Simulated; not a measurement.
# CdS: response to strain

CdS is deformed so: equal xy, yz and zx engineering shear strains of +3 %. What stress and forces result, by LAPW, PAW and all-electron datasets made for the crystal?

Computed with an electronic-structure code (DFT PBE, scalar-relativistic, unless a step's input says otherwise).

## Step 1: The structure to begin with

Symmetry: P6_3mc, No. 186, hexagonal system. The conventional cell has a = 4.135 Å, b = 4.135 Å, c = 6.749 Å, α = 90.00°, β = 90.00°, γ = 120.00°. Cd (site symmetry 3m) is surrounded by 4 S at 2.51 to 2.60 Å. Around S (site symmetry 3m) lie 4 Cd at 2.51 to 2.60 Å.

As a file:

```
CELL_PARAMETERS angstrom
4.13480 0.00000 0.00000
-2.06740 3.58084 0.00000
0.00000 0.00000 6.74900
ATOMIC_POSITIONS crystal
Cd 0.33333 0.66667 0.00000
Cd 0.66667 0.33333 0.50000
S 0.33333 0.66667 0.38500
S 0.66667 0.33333 0.88500
```

Atoms are numbered in the order of the input: Cd1, Cd2, S3, S4.

## Step 2: After the deformation

Space group P6_3mc before, P1 after.

## Step 3: All-electron LAPW

input.yaml reads:

```yaml
crystal:
  lattice:
    - [4.1347992034, 0.062021988, 0.062021988]
    - [-2.0136869844, 3.5498301557, 0.0227016232]
    - [0.101235, 0.101235, 6.749]
  atoms:
    - { symbol: Cd, position: [0.3333333333, 0.6666666667, 0.0] }
    - { symbol: Cd, position: [0.6666666667, 0.3333333333, 0.5] }
    - { symbol: S, position: [0.3333333333, 0.6666666667, 0.385] }
    - { symbol: S, position: [0.6666666667, 0.3333333333, 0.885] }
kpoints:
  mp_grid: { grid: [7, 7, 4] }
  band_path:
    path:
      - [0.0, 0.0, 0.0]
      - [0.0, -0.5, 0.0]
      - [0.0, 0.0, 0.5]
      - [0.0, 0.0, 0.0]
      - [-0.5, 0.0, 0.0]
      - [-0.5, 0.5, -0.5]
      - [0.0, 0.0, 0.0]
      - [-0.5, 0.0, -0.5]
      - [-0.5, 0.5, 0.0]
    npoints: 5
scf:
  occupations: { method: fermi_dirac, width: 0.01 }
hamiltonian:
  xc: pbe
  pseudopotentials: { kind: all_electron, lapw: { basis_error: 0.001 } }
output:
  forces: true
  stress: true
  eigenvalues: true
```

Run with:

```sh
> dft run input.yaml --threads 1 --pin off --max-ram 4096MiB --backend cpu --events-out ev --progress --plain --runs-dir out
```

Log:

```text
LAPW: plane waves up to 8.242 Å⁻¹, error target 1.0e-3 eV per atom; small_component_spin mean_spin; S in spheres of 1.073 Å, 14 of its electrons in bands, Dirac shells []; Cd in spheres of 1.400 Å, 20 of its electrons in bands, Dirac shells []
Engine: dft
Pseudopotentials: kind: all_electron
Pseudopotential: Cd, LAPW, valence charge 20, Koelling and Harmon's equation, gaussian nucleus
Pseudopotential: S, LAPW, valence charge 14, Koelling and Harmon's equation, gaussian nucleus
Functional definition: PBE
  parameter kappa = 0.804
  parameter beta = 0.06672455060314922
  exchange = pbe_x(kappa = kappa, mu = beta*pi^2/3)
  correlation = pbe_c(beta = beta)
Crystal: 4 atoms, lattice volume = 99.859 Å³
Basis set: ecut = 258.84121331614176 eV, 961 PW (Γ), exchange–correlation at level 2
Bands: 41, of which v1, the nominal top of the filled ones, is band 34 counted from 1 (33 counted from 0)
Symmetry: 1 space group operations
Space group: P1 (ITA 1), of the structure as read, at distance tolerance 4.6e-5 Å
k-points: 99 of 196 (time reversal used)
Non-local potential: Cd, projectors of the file, none
Non-local potential: S, projectors of the file, none
Initial density: superposition of atomic densities (chi_scale 0.1, normalization cell, long waves kept (reshape's long-wave potential 0.00 eV rms))
Initial wavefunctions: plane waves of lowest kinetic energy (no species holds an atomic orbital)
Functional: x = pbe(κ = 0.804, μ = 0.2195149727645171), c = pbe(β = 0.06672455060314922)
iter 1 solved again at ethr=4.43e-3 eV; its pass at ethr=1.00e-1 eV (dr2=3.01e0 eV) is discarded
SCF iter   1: F=—  HF=-326199.885076 eV  |F-HF|=—  |Δ(HF+E_count)|=         —  Δρ=3.85e-2  dr2=3.02e0  ethr=4.43e-3  ⟨swp⟩=2.0  Hψ=27727  notcnv=0
preconditioner: auto → Resta (q_TF=auto, 2.559 Å⁻¹)  ε∞=4.7  [insulator: Δε(μ)=1.745 eV  Ē_g=11.597 eV  σ=0.010 eV  W_gap=1.00  n_scr=26 (ndim 8)  ℏωp=22.3 eV  f_vac=0.140  D(μ)=0.00/eV (n_scr^D=0)  ε∞_Penn≈4.7]
SCF iter   2: F=—  HF=-326198.883600 eV  |F-HF|=—  |Δ(HF+E_count)|=    1.00e0  Δρ=1.60e-2  dr2=4.81e-1  ethr=4.43e-3  ⟨swp⟩=2.9  Hψ=11957  notcnv=0
SCF iter   3: F=—  HF=-326198.795263 eV  |F-HF|=—  |Δ(HF+E_count)|=   8.83e-2  Δρ=8.03e-3  dr2=1.14e-1  ethr=7.08e-4  ⟨swp⟩=2.0  Hψ=11781  notcnv=0
iter 4 solved again at ethr=1.14e-5 eV; its pass at ethr=1.68e-4 eV (dr2=7.76e-3 eV) is discarded
SCF iter   4: F=—  HF=-326198.786600 eV  |F-HF|=—  |Δ(HF+E_count)|=         —  Δρ=2.51e-3  dr2=7.72e-3  ethr=1.14e-5  ⟨swp⟩=2.0  Hψ=20777  notcnv=0
the basis was enlarged: its passes take 139.0 KiB over the memory plan, 1 of 1 planned eigensolver slots
SCF iter   5: F=—  HF=-326198.785923 eV  |F-HF|=—  |Δ(HF+E_count)|=   6.77e-4  Δρ=7.99e-4  dr2=6.80e-4  ethr=1.14e-5  ⟨swp⟩=2.3  Hψ=11815  notcnv=0
SCF iter   6: F=—  HF=-326198.787221 eV  |F-HF|=—  |Δ(HF+E_count)|=   1.30e-3  Δρ=2.62e-4  dr2=1.06e-4  ethr=1.00e-6  ⟨swp⟩=3.0  Hψ=12505  notcnv=0
SCF iter   7: F=—  HF=-326198.787531 eV  |F-HF|=—  |Δ(HF+E_count)|=   3.10e-4  Δρ=5.93e-5  dr2=6.90e-6  ethr=1.56e-7  ⟨swp⟩=3.0  Hψ=12969  notcnv=0
SCF iter   8: F=—  HF=-326198.787554 eV  |F-HF|=—  |Δ(HF+E_count)|=   2.30e-5  Δρ=1.99e-5  dr2=7.89e-7  ethr=1.01e-8  ⟨swp⟩=3.0  Hψ=12490  notcnv=0
SCF iter   9: F=—  HF=-326198.787555 eV  |F-HF|=—  |Δ(HF+E_count)|=   1.28e-6  Δρ=6.69e-6  dr2=1.09e-7  ethr=1.16e-9  ⟨swp⟩=3.0  Hψ=12573  notcnv=0
SCF iter  10: F=-326198.787555 eV  HF=-326198.787555 eV  |F-HF|=2.32e-8  |Δ(HF+E_count)|=   3.21e-7  Δρ=3.33e-6  dr2=1.11e-8  ethr=1.60e-10  ⟨swp⟩=3.0  Hψ=12596  notcnv=0
SCF 1 converged in 10 iterations: F = -326198.787555 eV  dr2 = 1.11e-8
NSCF: frozen V_eff on 41 k-points
SCF converged after 10 iterations
Free energy (F): -326198.787555 eV
Harris-Foulkes:  -326198.787555 eV  (|F-HF|=2.32e-8)
Internal energy: -326198.787555 eV  (E = F + TS)
E sigma→0 (E₀):  -326198.787555 eV
Fermi energy:    8.278060 eV
--- Per-component energies (eV) ---
  E_band       = -3460.054715
  E_kinetic    = 340778.517040
  E_xc         = -9816.571646
  E_electrostatic = -657160.732949  (all electrons and nuclei)
  E_smearing   = -0.000000  (= −TS)
  E_closure    = 0.000000  (closes the sum)
  E_atoms      = -326186.558096  (free atoms, spherical and without spin; not in F)
  Σ components = -326198.787555   (vs F -326198.787555, Δ=0.00e0)
  Basis errors (estimates in eV, not in F): energy 4.5e-4 per atom: plane waves 4.1e-4 (2.4e-4 summed), levels above the bands 6.2e-280, relativity 3.2e-8, radial functions 3.8e-5, core shells 4.0e-7; eigenvalues (radial functions only) 1.2e-6; not estimated: angular momenta, meshes, grids; target (lapw.basis_error) 1.0e-3; muffin-tin radii S 1.073 Å, Cd 1.400 Å
--- Forces (eV/Å), atoms counted from 1 ---
  atom   1  Cd    -0.29961077    -0.10473423     0.27693288
  atom   2  Cd     0.07115886    -0.12082658     0.26332219
  atom   3  S     -0.10396945     0.12104770    -0.25925047
  atom   4  S      0.33242036     0.10451188    -0.28101148
  max |Σ_I F_I| component: 6.89e-6 eV/Å
--- Stress (GPa, compression-positive) ---
        3.452880      -1.270942      -0.691840
       -1.270942       3.411285      -0.688328
       -0.691840      -0.688328       1.108842
  P = ⅓ Tr σ = 2.6577 GPa (26.577 kbar)
--- Band table (eV; the first three rows and the last of 99) ---
  k-point 0: bands = ["-196.7953", "-196.7931", "-141.5746", "-141.5737", "-141.5708", "-141.5667", "-141.5632", "-141.5598", "-93.6462", "-93.6427", "-54.7207", "-54.7179", "-54.7176", "-54.7165", "-54.7130", "-54.7064", "-4.6847", "-4.2705", "-0.0678", "-0.0507", "-0.0001", "0.0178", "0.0328", "0.3835", "0.3886", "0.4753", "0.4769", "0.8257", "3.4368", "6.9100", "6.9921", "7.5395", "7.6659", "7.6902", "8.8651", "10.3719", "14.0033", "14.2580", "14.3916", "14.9330", "15.3225"]
  k-point 1: bands = ["-196.7953", "-196.7931", "-141.5746", "-141.5737", "-141.5708", "-141.5667", "-141.5632", "-141.5598", "-93.6462", "-93.6427", "-54.7207", "-54.7179", "-54.7176", "-54.7165", "-54.7130", "-54.7064", "-4.6227", "-4.3289", "-0.0616", "-0.0460", "-0.0002", "0.0079", "0.0659", "0.3990", "0.4032", "0.4635", "0.4667", "0.5811", "4.0178", "6.6380", "7.0065", "7.0892", "7.4967", "7.5839", "9.7268", "10.4528", "13.8581", "14.1023", "14.3165", "14.5752", "14.8795"]
  k-point 2: bands = ["-196.7953", "-196.7931", "-141.5746", "-141.5737", "-141.5708", "-141.5667", "-141.5632", "-141.5598", "-93.6462", "-93.6427", "-54.7207", "-54.7179", "-54.7176", "-54.7165", "-54.7131", "-54.7064", "-4.4785", "-4.4697", "-0.0515", "-0.0376", "-0.0101", "-0.0095", "0.2352", "0.2395", "0.4307", "0.4310", "0.4424", "0.4443", "5.2558", "5.2607", "7.2122", "7.2600", "7.3170", "7.3630", "10.4508", "10.4649", "13.7386", "13.7565", "14.2759", "14.3779", "14.5663"]
  k-point 98: bands = ["-196.7953", "-196.7931", "-141.5746", "-141.5737", "-141.5708", "-141.5667", "-141.5632", "-141.5598", "-93.6462", "-93.6427", "-54.7208", "-54.7180", "-54.7178", "-54.7166", "-54.7132", "-54.7066", "-4.2923", "-4.1686", "0.0654", "0.0964", "0.1734", "0.2121", "0.3205", "0.3490", "0.4291", "0.4546", "0.5885", "0.8832", "3.7330", "4.3972", "5.4984", "5.8306", "6.4784", "6.7676", "11.3670", "12.3790", "13.1514", "13.4234", "14.5115", "14.9009", "15.6492"]
```

Run time: 96 s. Hardware: 1 thread of Intel Xeon 6975P-C (Granite Rapids), shared host; peak memory 0.74 GiB.

This run gives: pressure 2.66 GPa; gap 1.17 eV, direct at Γ; largest force 0.448 eV/Å.

## Step 4: PAW on the default files

input.yaml reads:

```yaml
crystal:
  lattice:
    - [4.1347992034, 0.062021988, 0.062021988]
    - [-2.0136869844, 3.5498301557, 0.0227016232]
    - [0.101235, 0.101235, 6.749]
  atoms:
    - { symbol: Cd, position: [0.3333333333, 0.6666666667, 0.0] }
    - { symbol: Cd, position: [0.6666666667, 0.3333333333, 0.5] }
    - { symbol: S, position: [0.3333333333, 0.6666666667, 0.385] }
    - { symbol: S, position: [0.6666666667, 0.3333333333, 0.885] }
kpoints:
  mp_grid: { grid: [7, 7, 4] }
scf:
  occupations: { method: fermi_dirac, width: 0.01 }
hamiltonian:
  xc: pbe
  pseudopotentials: { kind: paw }
output:
  forces: true
  stress: true
  eigenvalues: true
  efg: { contact_densities: true }
  write_density: true
  write_potential: true
  elf: true
  volumetric_format: npy
```

Run with:

```sh
> dft run input.yaml --threads 1 --pin off --max-ram 4096MiB --backend cpu --events-out ev --progress --plain --runs-dir out
```

Log:

```text
Cd: output.efg is read without spin–orbit coupling, which moves field gradients at and beside such atoms by some per cent and up to a factor of two; PAW files take it under magnetization.noncollinear and magnetization.spin_orbit
[... 1 set-up line as earlier in the session ...]
Pseudopotentials: kind: paw
Pseudopotential: Cd, paw, valence charge 20, recommended cutoff 420 eV (normal)
Pseudopotential: S, paw, valence charge 6, recommended cutoff 420 eV (normal)
[... 5 set-up lines as earlier in the session ...]
Crystal: 4 atoms, lattice volume = 99.859 Å³
Basis set: ecut = 420 eV, 1927 PW (Γ), exchange–correlation on 60×60×96 points (8 copies of the dense FFT grid, shifted against one another)
Bands: 32, of which v1, the nominal top of the filled ones, is band 26 counted from 1 (25 counted from 0)
[... 2 set-up lines as earlier in the session ...]
k-points: 99 of 196 (time reversal used)
Non-local potential: Cd, projectors of the file, l = 0: 3, l = 1: 2, l = 2: 2, l = 3: 1
Non-local potential: S, projectors of the file, l = 0: 2, l = 1: 2, l = 2: 2
PAW form: soft (Blöchl's): semilocal exchange-correlation on the pseudo side does not see the compensation charge
PAW one-centre angular grid: Cd, 590 points (default); XC on 64 Gauss nodes
PAW one-centre angular grid: S, 110 points (default); XC on 64 Gauss nodes
Initial density: superposition of atomic densities (neutral atoms: chi_scale 0, normalization atom), corrected by the library's trained network
Initial wavefunctions: pseudopotential atomic-orbital guess
[... 1 set-up line as earlier in the session ...]
SCF iter   1: F=—  HF=-18315.586525 eV  |F-HF|=—  |Δ(HF+E_count)|=         —  Δρ=6.10e-4  dr2=4.20e-4  ethr=1.77e-3  ⟨swp⟩=6.3  Hψ=13176  notcnv=0
preconditioner: auto → Resta (q_TF=auto, 2.447 Å⁻¹)  ε∞=4.7  [insulator: Δε(μ)=1.168 eV  Ē_g=11.649 eV  σ=0.010 eV  W_gap=1.00  n_scr=22 (ndim 8)  ℏωp=22.3 eV  f_vac=0.128  D(μ)=0.00/eV (n_scr^D=0)  ε∞_Penn≈4.7]
SCF iter   2: F=—  HF=-18315.588081 eV  |F-HF|=—  |Δ(HF+E_count)|=   1.56e-3  Δρ=3.11e-4  dr2=1.10e-4  ethr=8.08e-7  ⟨swp⟩=2.9  Hψ=7174  notcnv=0  defer=166
SCF iter   3: F=—  HF=-18315.588144 eV  |F-HF|=—  |Δ(HF+E_count)|=   6.31e-5  Δρ=1.09e-4  dr2=9.21e-6  ethr=2.11e-7  ⟨swp⟩=2.0  Hψ=4804  notcnv=0  defer=166
SCF iter   4: F=—  HF=-18315.588091 eV  |F-HF|=—  |Δ(HF+E_count)|=   5.31e-5  Δρ=4.49e-5  dr2=1.74e-6  ethr=1.77e-8  ⟨swp⟩=2.0  Hψ=4782  notcnv=0  defer=166
SCF iter   5: F=—  HF=-18315.588094 eV  |F-HF|=—  |Δ(HF+E_count)|=   3.14e-6  Δρ=9.73e-6  dr2=1.13e-7  ethr=3.35e-9  ⟨swp⟩=2.0  Hψ=4782  notcnv=0  defer=166
SCF iter   6: F=-18315.588095 eV  HF=-18315.588095 eV  |F-HF|=8.21e-9  |Δ(HF+E_count)|=   1.36e-7  Δρ=3.45e-6  dr2=1.67e-8  ethr=1.92e-10  ⟨swp⟩=11.2  Hψ=20501  notcnv=0
SCF 1 converged in 6 iterations: F = -18315.588095 eV  dr2 = 1.67e-8
SCF converged after 6 iterations
Free energy (F): -18315.588095 eV
Harris-Foulkes:  -18315.588095 eV  (|F-HF|=8.21e-9)
Internal energy: -18315.588095 eV  (E = F + TS)
E sigma→0 (E₀):  -18315.588095 eV
Fermi energy:    7.445571 eV
--- Per-component energies (eV) ---
  E_band       = -1017.196844
  E_kinetic    = 1223.890132
  E_local      = -8055.604212  (includes V_loc(G=0)·N_el)
  E_nonlocal   = 124.343505
  E_hartree    = 3699.551317
  E_xc         = -547.867782
  E_vxc        = -618.330956  (∫ρ·V_xc dr)
  E_paw        = -9367.597305  (= ΣΔE_a)
  E_vpaw       = -1090.605815  (= ΣTr[D̂ρ^β])
  E_aug_tail   = 0.000031  (compensation charges beyond the density's cutoff)
  E_ewald      = -5392.303781
  E_smearing   = -0.000000  (= −TS)
  E_closure    = 0.000000  (closes the sum)
  Σ components = -18315.588095   (vs F -18315.588095, Δ=0.00e0)
--- Forces (eV/Å), atoms counted from 1 ---
  atom   1  Cd    -0.29862938    -0.10434873     0.27618574
  atom   2  Cd     0.07094609    -0.12042979     0.26258702
  atom   3  S     -0.10376358     0.12065004    -0.25851434
  atom   4  S      0.33144679     0.10412855    -0.28026767
  max |Σ_I F_I| component: 9.25e-6 eV/Å
--- Stress (GPa, compression-positive) ---
        3.415408      -1.270797      -0.692532
       -1.270797       3.373882      -0.689014
       -0.692532      -0.689014       1.080827
  P = ⅓ Tr σ = 2.6234 GPa (26.234 kbar)
--- PAW observables at the nuclei: V_zz in 10²¹ V/m², potentials from the cell's mean, atoms counted from 1 ---
  atom   1  Cd V_zz =    -3.760044   η = 0.8477   by run symmetry: allowed
            electrostatic potential = -7704.075139 V   contact ρ = 1035902.033184 e/Å³
  atom   2  Cd V_zz =    +3.410714   η = 0.6712   by run symmetry: allowed
            electrostatic potential = -7704.076446 V   contact ρ = 1035901.814705 e/Å³
  atom   3  S  V_zz =    +1.213370   η = 0.7469   by run symmetry: allowed
            electrostatic potential = -1633.571206 V   contact ρ = 19766.441116 e/Å³
  atom   4  S  V_zz =    -0.871055   η = 0.8693   by run symmetry: allowed
            electrostatic potential = -1633.570672 V   contact ρ = 19766.437005 e/Å³
--- Band table (eV; the first three rows and the last of 99) ---
  k-point 0: bands = ["-94.4699", "-94.4666", "-55.5466", "-55.5440", "-55.5434", "-55.5425", "-55.5383", "-55.5315", "-5.5179", "-5.1038", "-0.8984", "-0.8813", "-0.8306", "-0.8126", "-0.7976", "-0.4462", "-0.4413", "-0.3544", "-0.3530", "-0.0042", "2.6032", "6.0772", "6.1594", "6.7070", "6.8337", "6.8579", "8.0324", "9.5388", "13.1669", "13.4213", "13.5548", "14.0974"]
  k-point 1: bands = ["-94.4699", "-94.4666", "-55.5466", "-55.5441", "-55.5434", "-55.5425", "-55.5383", "-55.5315", "-5.4560", "-5.1622", "-0.8922", "-0.8767", "-0.8307", "-0.8225", "-0.7645", "-0.4307", "-0.4266", "-0.3662", "-0.3632", "-0.2491", "3.1845", "5.8055", "6.1737", "6.2566", "6.6642", "6.7515", "8.8942", "9.6196", "13.0224", "13.2661", "13.4800", "13.7406"]
  k-point 2: bands = ["-94.4699", "-94.4666", "-55.5466", "-55.5441", "-55.5434", "-55.5425", "-55.5383", "-55.5315", "-5.3118", "-5.3029", "-0.8822", "-0.8683", "-0.8405", "-0.8398", "-0.5952", "-0.5910", "-0.3990", "-0.3987", "-0.3873", "-0.3856", "4.4230", "4.4279", "6.3795", "6.4273", "6.4844", "6.5305", "9.6177", "9.6319", "12.9041", "12.9221", "13.4400", "13.5420"]
  k-point 98: bands = ["-94.4699", "-94.4666", "-55.5467", "-55.5441", "-55.5436", "-55.5427", "-55.5385", "-55.5318", "-5.1256", "-5.0020", "-0.7651", "-0.7341", "-0.6570", "-0.6182", "-0.5097", "-0.4808", "-0.4008", "-0.3753", "-0.2416", "0.0531", "2.8996", "3.5642", "4.6651", "4.9974", "5.6455", "5.9348", "10.5336", "11.5458", "12.3175", "12.5893", "13.6767", "14.0662"]
```

Run time: 19 s. Hardware: 1 thread of Intel Xeon 6975P-C (Granite Rapids), shared host; peak memory 0.57 GiB.

This run gives: pressure 2.62 GPa; gap on the k mesh 1.17 eV; largest force 0.446 eV/Å; Vzz Cd1 -3.76 (η = 0.85), Cd2 3.41 (η = 0.67), S3 1.21 (η = 0.75), S4 -0.87 (η = 0.87) (10²¹ V/m²).

Density in a lattice plane of the grid's cell (edges 4.14 and 6.75 Å, at 0.333 of the third edge), which holds Cd and S.

Ten even steps from ' ' (0.02 e/Å³) to '@' (24.56 e/Å³):
```
                            
                            
                            
                            
                            
                            
                            
                  ....      
              ..--**++::    
              ..++@@@@==    
                --**++::    
                  ....      
                            
                            
                            
                            
                            
                            
                            
                            
```
Columns run along the first of these edges and rows up along the second, over one cell in 14 and 20 even steps from the bottom left corner. Atoms in the plane (fractional): Cd at (0.67, 0.50), S at (0.67, 0.89).

ELF in the same plane.

Ten even steps from ' ' (0.02) to '@' (0.89):
```
--........==%%@@%%++**@@@@##
==......::++@@@@==    ##@@%%
++..  ..::**%%@@**..::##@@%%
==..    ..++%%@@@@%%%%@@@@##
::        --**%%@@@@@@@@%%++
..        ..::--========--::
            ................
..............::======--::..
..::----::..::==**####++--..
::==++++--..::==##@@@@**==..
--**####++::..==**####++--..
==**####**--..::==++++--::..
==**####**==....::::::::..::
--++****++--................
::--====--::              ..
  ........                  
    ....                    
..............--======--::..
..........::==**##%%%%##++::
..........--**%%@@@@@@@@%%++
```
Columns run along the first of these edges and rows up along the second, over one cell in 14 and 20 even steps from the bottom left corner. Atoms in the plane (fractional): Cd at (0.67, 0.50), S at (0.67, 0.89).

Both are smooth fields of the valence electrons: close to the nuclei they are not physical.

Outside the cores ELF peaks at 0.89 in the shell around S, 0.8 Å from S.

(Continued in part 2 of 2.)
